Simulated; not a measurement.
# GeBr2: further runs on a relaxed guess, part 4 of 4

Aim: for this structure of GeBr2, compute bands, density of states and charges, tighten the relaxation and test it by its phonons.

DFT PBE+D3(BJ), scalar-relativistic, plane waves, PAW. The steps go on from the part before.

### 7 Force constants and dispersion

The input, input.yaml:

```yaml
crystal:
  lattice:
    - [3.9940051695, 0.0, 0.0]
    - [-1.9970025847, 3.4589099397, 0.0]
    - [0.0, 0.0, 13.4396577609]
  atoms:
    - { symbol: Ge, position: [0.6666666667, 0.3333333333, 0.7390168741] }
    - { symbol: Ge, position: [0.3333333333, 0.6666666667, 0.2609831259] }
    - { symbol: Br, position: [0.3333333333, 0.6666666667, 0.6182444162] }
    - { symbol: Br, position: [0.0, 0.0, 0.8599228459] }
    - { symbol: Br, position: [0.6666666667, 0.3333333333, 0.3817555838] }
    - { symbol: Br, position: [0.0, 0.0, 0.1400771541] }
basis:
  ecutwfc: 420
kpoints:
  mp_grid: { grid: [12, 12, 2] }
hamiltonian:
  xc: pbe
  dispersion: d3bj
scf:
  occupations: { method: fixed }
output:
  eigenvalues: true
phonons:
  method: dfpt
  dielectric: true
  rigid_motions: translations
  eigenvectors: true
  qmesh: [2, 2, 1]
  temperatures: { t_max: 1000, t_step: 100 }
  qpath:
    path:
      - [[0.0, 0.0, 0.0], [0.5, 0.0, 0.0], [0.33333333, 0.33333333, 0.0], [0.0, 0.0, 0.0], [0.0, 0.0, 0.5], [0.5, 0.0, 0.5], [0.33333333, 0.33333333, 0.5], [0.0, 0.0, 0.5]]
      - [[0.5, 0.0, 0.5], [0.5, 0.0, 0.0]]
      - [[0.33333333, 0.33333333, 0.5], [0.33333333, 0.33333333, 0.0]]
    npoints: 8
```

Launch:

```sh
> dft run input.yaml --threads 1 --pin off --max-ram 2560MiB --backend cpu --events-out ev --progress --plain --runs-dir out
```

What it wrote:

```text
Warning: phonons: the dynamical matrix that this run interpolates holds no multipole term above the dipole-dipole one, and a site of this crystal is no centre of inversion, so its interpolated transverse optical and acoustic branches and sound speeds can stay off near Gamma, and the density of states and the thermodynamics with them. What a run solves at a wave vector of phonons.qpoints, Gamma apart, where the deck admits one, is free of this, and under fd what a larger phonons.supercell samples
Warning: RAYON_NUM_THREADS=1 ignored (pool sized by the plan → 1); use --threads N
Engine: dft, aarch64-unknown-linux-gnu
Pseudopotentials: kind: paw
Pseudopotential: Ge, paw, valence charge 14, recommended cutoff 420 eV (normal), Ge.paw
Pseudopotential: Br, paw, valence charge 7, recommended cutoff 420 eV (normal), Br.paw
Functional definition: PBE
  parameter kappa = 0.804
  parameter beta = 0.06672455060314922
  exchange = pbe_x(kappa = kappa, mu = beta*pi^2/3)
  correlation = pbe_c(beta = beta)
Crystal: 6 atoms, lattice volume = 185.668 Å³
Basis set: ecut = 420 eV, 3669 PW (Γ), exchange–correlation on 54×54×180 points (8 copies of the dense FFT grid, shifted against one another)
Bands: 34, of which v1, the nominal top of the filled ones, is band 28 counted from 1 (27 counted from 0)
Symmetry: 12 space group operations
k-points: 86 of 288 (irreducible under 2 space group operations, time reversal used)
Non-local potential: Ge, projectors of the file, l = 0: 2, l = 1: 2, l = 2: 3, l = 3: 1
Non-local potential: Br, projectors of the file, l = 0: 2, l = 1: 2, l = 2: 2
PAW form: soft (Blöchl's): semilocal exchange-correlation on the pseudo side does not see the compensation charge
PAW one-centre angular grid: Ge, 590 points (default); XC on 64 Gauss nodes
PAW one-centre angular grid: Br, 110 points (default); XC on 64 Gauss nodes
Initial density: superposition of atomic densities (neutral atoms: chi_scale 0, normalization atom), corrected by the library's trained network
Initial wavefunctions: pseudopotential atomic-orbital guess
Functional: x = pbe(κ = 0.804, μ = 0.2195149727645171), c = pbe(β = 0.06672455060314922)
SCF iter   1: F=—  HF=-19727.483021 eV  |F-HF|=—  |Δ(HF+E_count)|=         —  Δρ=1.12e-3  dr2=3.41e-3  ethr=1.77e-3  ⟨swp⟩=5.7  Hψ=11089  notcnv=0  defer=298
preconditioner: auto → Resta (q_TF=auto, 2.234 Å⁻¹)  ε∞=4.2  [insulator: Δε(μ)=2.183 eV  Ē_g=9.153 eV  n_scr=38 (ndim 8)  ℏωp=16.4 eV  f_vac=0.099  ε∞_Penn≈4.2]
SCF iter   2: F=—  HF=-19727.483476 eV  |F-HF|=—  |Δ(HF+E_count)|=   4.56e-4  Δρ=4.99e-4  dr2=5.05e-4  ethr=6.10e-6  ⟨swp⟩=2.9  Hψ=6154  notcnv=0  defer=342
SCF iter   3: F=—  HF=-19727.483881 eV  |F-HF|=—  |Δ(HF+E_count)|=   4.05e-4  Δρ=1.90e-4  dr2=9.45e-5  ethr=9.02e-7  ⟨swp⟩=2.0  Hψ=4003  notcnv=0  defer=342
SCF iter   4: F=—  HF=-19727.483991 eV  |F-HF|=—  |Δ(HF+E_count)|=   1.09e-4  Δρ=4.18e-5  dr2=1.03e-5  ethr=1.69e-7  ⟨swp⟩=2.0  Hψ=4278  notcnv=0  defer=282
SCF iter   5: F=—  HF=-19727.483994 eV  |F-HF|=—  |Δ(HF+E_count)|=   3.46e-6  Δρ=2.35e-5  dr2=4.18e-6  ethr=1.84e-8  ⟨swp⟩=2.0  Hψ=3780  notcnv=0  defer=204
SCF iter   6: F=—  HF=-19727.484031 eV  |F-HF|=—  |Δ(HF+E_count)|=   3.65e-5  Δρ=7.01e-6  dr2=2.75e-7  ethr=7.46e-9  ⟨swp⟩=2.0  Hψ=3853  notcnv=0  defer=169
SCF iter   7: F=—  HF=-19727.484031 eV  |F-HF|=—  |Δ(HF+E_count)|=   2.96e-7  Δρ=1.62e-6  dr2=1.07e-8  ethr=4.92e-10  ⟨swp⟩=2.8  Hψ=4955  notcnv=0  defer=169
SCF iter   8: F=—  HF=-19727.484031 eV  |F-HF|=—  |Δ(HF+E_count)|=   1.24e-8  Δρ=6.81e-7  dr2=9.38e-10  ethr=1.91e-11  ⟨swp⟩=2.0  Hψ=5168  notcnv=0  defer=169
SCF iter   9: F=-19727.484031 eV  HF=-19727.484031 eV  |F-HF|=1.46e-10  |Δ(HF+E_count)|=   2.60e-9  Δρ=1.37e-7  dr2=5.60e-11  ethr=1.00e-12  ⟨swp⟩=12.4  Hψ=20439  notcnv=0
SCF 1 converged in 9 iterations: F = -19727.484031 eV  dr2 = 5.60e-11
DFPT response loops at Γ: preconditioner auto → Resta (q_TF=auto, 2.234 Å⁻¹)  ε∞=5.3 (no band partly filled); β = 1.00, the filter's whole step (`scf.mixing.beta` (0.50) is not read by the response loops at its default; to damp them type it under 1.00, their step now; it binds the ground state too); Broyden in place of MSR1
the run's response loops start from zero, take more passes and end by a threshold: the memory limit or budget leaves too little room for the subspace of the ground state's own states beside the solves, or none could be made (phonons.method)
```

It took 11 min on 1 thread of Arm Neoverse V1, shared host.

Time ran out before the run ended; nothing from it is used below.

### 8 Linear response at Γ

input.yaml: that of step 7 with these lines changed.

```diff
@@ -28,9 +28 @@
   eigenvectors: true
-  qmesh: [2, 2, 1]
-  temperatures: { t_max: 1000, t_step: 100 }
-  qpath:
-    path:
-      - [[0.0, 0.0, 0.0], [0.5, 0.0, 0.0], [0.33333333, 0.33333333, 0.0], [0.0, 0.0, 0.0], [0.0, 0.0, 0.5], [0.5, 0.0, 0.5], [0.33333333, 0.33333333, 0.5], [0.0, 0.0, 0.5]]
-      - [[0.5, 0.0, 0.5], [0.5, 0.0, 0.0]]
-      - [[0.33333333, 0.33333333, 0.5], [0.33333333, 0.33333333, 0.0]]
-    npoints: 8
```

Launch:

```sh
> dft run input.yaml --threads 1 --pin off --max-ram 2560MiB --backend cpu --events-out ev --progress --plain --runs-dir out
```

What it wrote:

```text
Warning: RAYON_NUM_THREADS=1 ignored (pool sized by the plan → 1); use --threads N
[... 9 set-up lines as earlier in the session ...]
Crystal: 6 atoms, lattice volume = 185.668 Å³
Basis set: ecut = 420 eV, 3669 PW (Γ), exchange–correlation on 54×54×180 points (8 copies of the dense FFT grid, shifted against one another)
Bands: 34, of which v1, the nominal top of the filled ones, is band 28 counted from 1 (27 counted from 0)
[... 1 set-up line as earlier in the session ...]
k-points: 86 of 288 (irreducible under 2 space group operations, time reversal used)
[... 8 set-up lines as earlier in the session ...]
SCF iter   1: F=—  HF=-19727.483021 eV  |F-HF|=—  |Δ(HF+E_count)|=         —  Δρ=1.12e-3  dr2=3.41e-3  ethr=1.77e-3  ⟨swp⟩=5.7  Hψ=11089  notcnv=0  defer=298
preconditioner: auto → Resta (q_TF=auto, 2.234 Å⁻¹)  ε∞=4.2  [insulator: Δε(μ)=2.183 eV  Ē_g=9.153 eV  n_scr=38 (ndim 8)  ℏωp=16.4 eV  f_vac=0.099  ε∞_Penn≈4.2]
SCF iter   2: F=—  HF=-19727.483476 eV  |F-HF|=—  |Δ(HF+E_count)|=   4.56e-4  Δρ=4.99e-4  dr2=5.05e-4  ethr=6.10e-6  ⟨swp⟩=2.9  Hψ=6154  notcnv=0  defer=342
SCF iter   3: F=—  HF=-19727.483881 eV  |F-HF|=—  |Δ(HF+E_count)|=   4.05e-4  Δρ=1.90e-4  dr2=9.45e-5  ethr=9.02e-7  ⟨swp⟩=2.0  Hψ=4003  notcnv=0  defer=342
SCF iter   4: F=—  HF=-19727.483991 eV  |F-HF|=—  |Δ(HF+E_count)|=   1.09e-4  Δρ=4.18e-5  dr2=1.03e-5  ethr=1.69e-7  ⟨swp⟩=2.0  Hψ=4278  notcnv=0  defer=282
SCF iter   5: F=—  HF=-19727.483994 eV  |F-HF|=—  |Δ(HF+E_count)|=   3.46e-6  Δρ=2.35e-5  dr2=4.18e-6  ethr=1.84e-8  ⟨swp⟩=2.0  Hψ=3780  notcnv=0  defer=204
SCF iter   6: F=—  HF=-19727.484031 eV  |F-HF|=—  |Δ(HF+E_count)|=   3.65e-5  Δρ=7.01e-6  dr2=2.75e-7  ethr=7.46e-9  ⟨swp⟩=2.0  Hψ=3853  notcnv=0  defer=169
SCF iter   7: F=—  HF=-19727.484031 eV  |F-HF|=—  |Δ(HF+E_count)|=   2.96e-7  Δρ=1.62e-6  dr2=1.07e-8  ethr=4.92e-10  ⟨swp⟩=2.8  Hψ=4955  notcnv=0  defer=169
SCF iter   8: F=—  HF=-19727.484031 eV  |F-HF|=—  |Δ(HF+E_count)|=   1.24e-8  Δρ=6.81e-7  dr2=9.38e-10  ethr=1.91e-11  ⟨swp⟩=2.0  Hψ=5168  notcnv=0  defer=169
SCF iter   9: F=-19727.484031 eV  HF=-19727.484031 eV  |F-HF|=1.46e-10  |Δ(HF+E_count)|=   2.60e-9  Δρ=1.37e-7  dr2=5.60e-11  ethr=1.00e-12  ⟨swp⟩=12.4  Hψ=20439  notcnv=0
SCF 1 converged in 9 iterations: F = -19727.484031 eV  dr2 = 5.60e-11
DFPT response loops at Γ: preconditioner auto → Resta (q_TF=auto, 2.234 Å⁻¹)  ε∞=5.3 (no band partly filled); β = 1.00, the filter's whole step (`scf.mixing.beta` (0.50) is not read by the response loops at its default; to damp them type it under 1.00, their step now; it binds the ground state too); Broyden in place of MSR1
the run's response loops start from zero, take more passes and end by a threshold: the memory limit or budget leaves too little room for the subspace of the ground state's own states beside the solves, or none could be made (phonons.method)
```

Run time: 3.8 min. Hardware: 1 thread of Arm Neoverse V1, shared host.

Time ran out before the run ended; nothing from it is used below.

### 9 Outcome

This closing draws on all 4 parts.

```
     quantity                          value
          gap  2.16 eV, indirect on the path
Bader charges           Ge +0.96, Br -0.48 e
```

In words: The gap is 2.16 eV, with the valence top between K and Γ and the conduction bottom at Γ on the path. Of the projected weight, the top eV of the valence band is Br 4p (76 %), and the lowest eV of the conduction band Ge 4p (75 %). Bader charges of up to 1.0 e point to polar bonding.
